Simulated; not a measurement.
# AsH₄ (doublet): from Hartree-Fock to the top rungs, aug-cc-pVDZ, part 2 of 2

Gaussian basis; aug-cc-pVDZ, core rule «outside noble gas», up to 14 orbitals frozen. Earlier steps stand in the parts before.

## Step 9: CASSCF and MRCISD+Q, 9 electrons in 8 orbitals

in.yaml

```yaml
crystal:
  periodic: [false, false, false]
  atoms:
    - {symbol: As, position_ang: [0.000000, 0.000000, 0.000000]}
    - {symbol: H, position_ang: [0.270354, 0.980803, 1.322816]}
    - {symbol: H, position_ang: [-0.957546, -1.069929, 0.850450]}
    - {symbol: H, position_ang: [0.157024, 1.248386, -1.096259]}
    - {symbol: H, position_ang: [0.530168, -1.159260, -1.077008]}
basis:
  gaussian: {orbitals: aug-cc-pVDZ}
magnetization: {spin_polarized: false, initial_magnetization: 1}
correlation: {method: fic_mrcisd_q, electrons: outside_noble_gas, active_space: {window: {electrons: 9, orbitals: 8}, shells: [{species: As, l: s, shell: 4}, {species: As, l: p, shell: 4}, {species: H, l: s, shell: 1}]}}
```

Started as:

```
dft run in.yaml --threads 1 --pin off --events-out ev --progress --plain --max-ram 2393MiB
```

Log:

```text
Functional definition: HF
  name "HF"
  cite "Fock, Z. Phys. 61, 126 (1930) doi:10.1007/BF01340294"
  parent pbe
  exchange = exact_x
  correlation = 0
1262 factors; integrals over basis functions are off by at most 2.3e-7 eV
mean field evaluation 1: about -60852.9769 eV, gradient 8.2e0 eV
mean field evaluation 2: about -60852.9774 eV, gradient 8.2e0 eV
mean field evaluation 4: about -60853.5149 eV, gradient 6.5e-1 eV
mean field evaluation 8: about -60853.5215 eV, gradient 2.4e-3 eV
mean field evaluation 16: about -60853.3629 eV, gradient 3.1e0 eV
mean field -60853.52145350 eV, -2236.3256654178 hartree, gradient 1.8e-6 eV, S^2 0.750000; 2 other end points of the search recorded, 0 dependent functions left out
reference -60853.52145350 eV, -2236.3256654178 hartree; 19, 18 occupied and 53, 54 virtual orbitals, 1262 factors
state -60855.40153220 eV, -2236.3947570355 hartree
contracted CI cycle   1: correlation 0.00000000 eV, 0.0000000000 hartree, residual 1.37e1 eV
contracted CI cycle   2: correlation -3.09416431 eV, -0.1137084412 hartree, residual 2.73e0 eV
contracted CI cycle   3: correlation -3.22014955 eV, -0.1183383133 hartree, residual 5.58e-1 eV
contracted CI cycle   4: correlation -3.22577991 eV, -0.1185452250 hartree, residual 1.35e-1 eV
contracted CI cycle   5: correlation -3.22609655 eV, -0.1185568616 hartree, residual 3.12e-2 eV
contracted CI cycle   6: correlation -3.22611331 eV, -0.1185574774 hartree, residual 7.48e-3 eV
contracted CI cycle   7: correlation -3.22611430 eV, -0.1185575138 hartree, residual 1.87e-3 eV
contracted CI cycle   8: correlation -3.22611437 eV, -0.1185575162 hartree, residual 4.87e-4 eV
state -60855.40153220 eV, -2236.3947570355 hartree; corrected -60858.84394475 eV, -2236.5212633634 hartree
Total energy: -60858.84394475 eV, -2236.5212633634 hartree
Checks for a lower state left out: starts, orbital_swaps
```

Wall time 8.5 s (1 thread of Arm Neoverse V1, shared host); peak memory 0.29 GiB.

From the report: 1,000 determinants; active occupations 1.99, 1.96, 1.96, 1.94, 1.00, 0.08, 0.03, 0.03.

## Step 10: CASSCF and NEVPT2, 9 electrons in 8 orbitals

Changes to in.yaml since step 9:

```diff
@@ -11,2 +11,2 @@
 magnetization: {spin_polarized: false, initial_magnetization: 1}
-correlation: {method: fic_mrcisd_q, electrons: outside_noble_gas, active_space: {window: {electrons: 9, orbitals: 8}, shells: [{species: As, l: s, shell: 4}, {species: As, l: p, shell: 4}, {species: H, l: s, shell: 1}]}}
+correlation: {method: sc_nevpt2, electrons: outside_noble_gas, active_space: {window: {electrons: 9, orbitals: 8}, shells: [{species: As, l: s, shell: 4}, {species: As, l: p, shell: 4}, {species: H, l: s, shell: 1}]}}
```

Same command.

Log:

```text
Functional definition: HF
  name "HF"
  cite "Fock, Z. Phys. 61, 126 (1930) doi:10.1007/BF01340294"
  parent pbe
  exchange = exact_x
  correlation = 0
1262 factors; integrals over basis functions are off by at most 2.3e-7 eV
mean field evaluation 1: about -60852.9769 eV, gradient 8.2e0 eV
mean field evaluation 2: about -60852.9774 eV, gradient 8.2e0 eV
mean field evaluation 4: about -60853.5149 eV, gradient 6.5e-1 eV
mean field evaluation 8: about -60853.5215 eV, gradient 2.4e-3 eV
mean field evaluation 16: about -60853.3629 eV, gradient 3.1e0 eV
mean field -60853.52145350 eV, -2236.3256654178 hartree, gradient 1.8e-6 eV, S^2 0.750000; 2 other end points of the search recorded, 0 dependent functions left out
reference -60853.52145350 eV, -2236.3256654178 hartree; 19, 18 occupied and 53, 54 virtual orbitals, 1262 factors
state -60855.40153220 eV, -2236.3947570355 hartree
state -60855.40153220 eV, -2236.3947570355 hartree; corrected -60858.00264583 eV, -2236.4903461984 hartree
Total energy: -60858.00264583 eV, -2236.4903461984 hartree
Checks for a lower state left out: starts, orbital_swaps
```

Wall time 7 s (1 thread of Arm Neoverse V1, shared host).

From the report: 1,000 determinants; active occupations 1.99, 1.96, 1.96, 1.94, 1.00, 0.08, 0.03, 0.03.

## Step 11: How many determinants matter

Natural occupations of the CASSCF valence state about the gap (report; correlated orbitals 1 to 8): 1.986, 1.963, 1.963, 1.942, 1.001, 0.081, 0.032, 0.032. The count of effectively unpaired electrons, Σ n²(2 − n)², is 1.06; a single determinant of this spin has 1.

## Step 12: Misses and costs

The yardstick is UCCSDT(Q), where the cluster series has nearly closed. Rows without a time are mean-field rows or come out of runs for another level: lower rungs of the coupled-cluster runs, CASSCF and MRCISD of the multireference runs, or the Hartree-Fock search. The times of RCCSD(T), UCCSD(T) include forces.

Differences are taken before rounding.

```csv
method,energy from the lowest ROHF (kJ/mol),from UCCSDT(Q) (kJ/mol),time
ROHF,0.0,+515.0,
UHF,-7.2,+507.9,
RMP2,-402.1,+113.0,
UMP2,-400.3,+114.7,
CISD,-461.1,+53.9,4.4 s
RCCSD,-494.5,+20.5,
UCCSD,-494.9,+20.2,
RCCSD(T),-510.8,+4.3,15 s
UCCSD(T),-510.8,+4.2,16 s
BCCD(T),-510.8,+4.2,7 s
RCCSDT,-514.2,+0.8,
UCCSDT,-514.3,+0.7,
RCCSDT(Q),-514.9,+0.1,96 s
UCCSDT(Q),-515.0,0,86 s
CASSCF valence,-181.4,+333.6,
NEVPT2 valence,-432.4,+82.7,7 s
MRCISD valence,-492.7,+22.4,
MRCISD+Q valence,-513.5,+1.5,8.5 s
```

Among the levels timed on like hardware and quicker than the yardstick, those that no quicker one beats, quickest first: CISD (4.4 s, +53.9 kJ/mol); BCCD(T) (7 s, +4.2 kJ/mol); MRCISD+Q valence (8.5 s, +1.5 kJ/mol).

## Step 13: What came out

This closing draws on all 2 parts.

| quantity | value |
| --- | --- |
| UCCSDT(Q) from the ROHF energy | -5.3379 eV |
| RMP2 from UCCSDT(Q) | +113.0 kJ/mol |
| UMP2 from UCCSDT(Q) | +114.7 kJ/mol |
| RCCSD from UCCSDT(Q) | +20.5 kJ/mol |
| RCCSD(T) from UCCSDT(Q) | +4.3 kJ/mol |
| UCCSD(T) from UCCSDT(Q) | +4.2 kJ/mol |
| RCCSDT(Q) from UCCSDT(Q) | +0.1 kJ/mol |
| NEVPT2 valence from UCCSDT(Q) | +82.7 kJ/mol |
| MRCISD+Q valence from UCCSDT(Q) | +1.5 kJ/mol |
| levels within 1 kcal/mol (43 meV) | RCCSDT, UCCSDT, RCCSDT(Q), MRCISD+Q valence |
| T1 diagnostic | 0.016 |
| effectively unpaired electrons | 1.06 |

What this shows: RCCSD(T) misses by +4.3 kJ/mol, 0.8 % of the correlation energy. One determinant dominates. Of the multireference levels listed MRCISD+Q valence comes nearest in total energy (+1.5 kJ/mol), which doesn't show that its space is the better one. These misses are within one basis, not against nature; the frozen cores of restricted and unrestricted runs differ, which can shift their rows.

With open shells the CI space here admits some higher excitations, so it is larger than plain CISD.

MRCISD+Q valence reaches 1.5 kJ/mol from the reference in 8.5 s, where UCCSDT(Q) took 86 s; the quickest level in the cost chart, CISD, takes 4.4 s and misses by 53.9 kJ/mol.
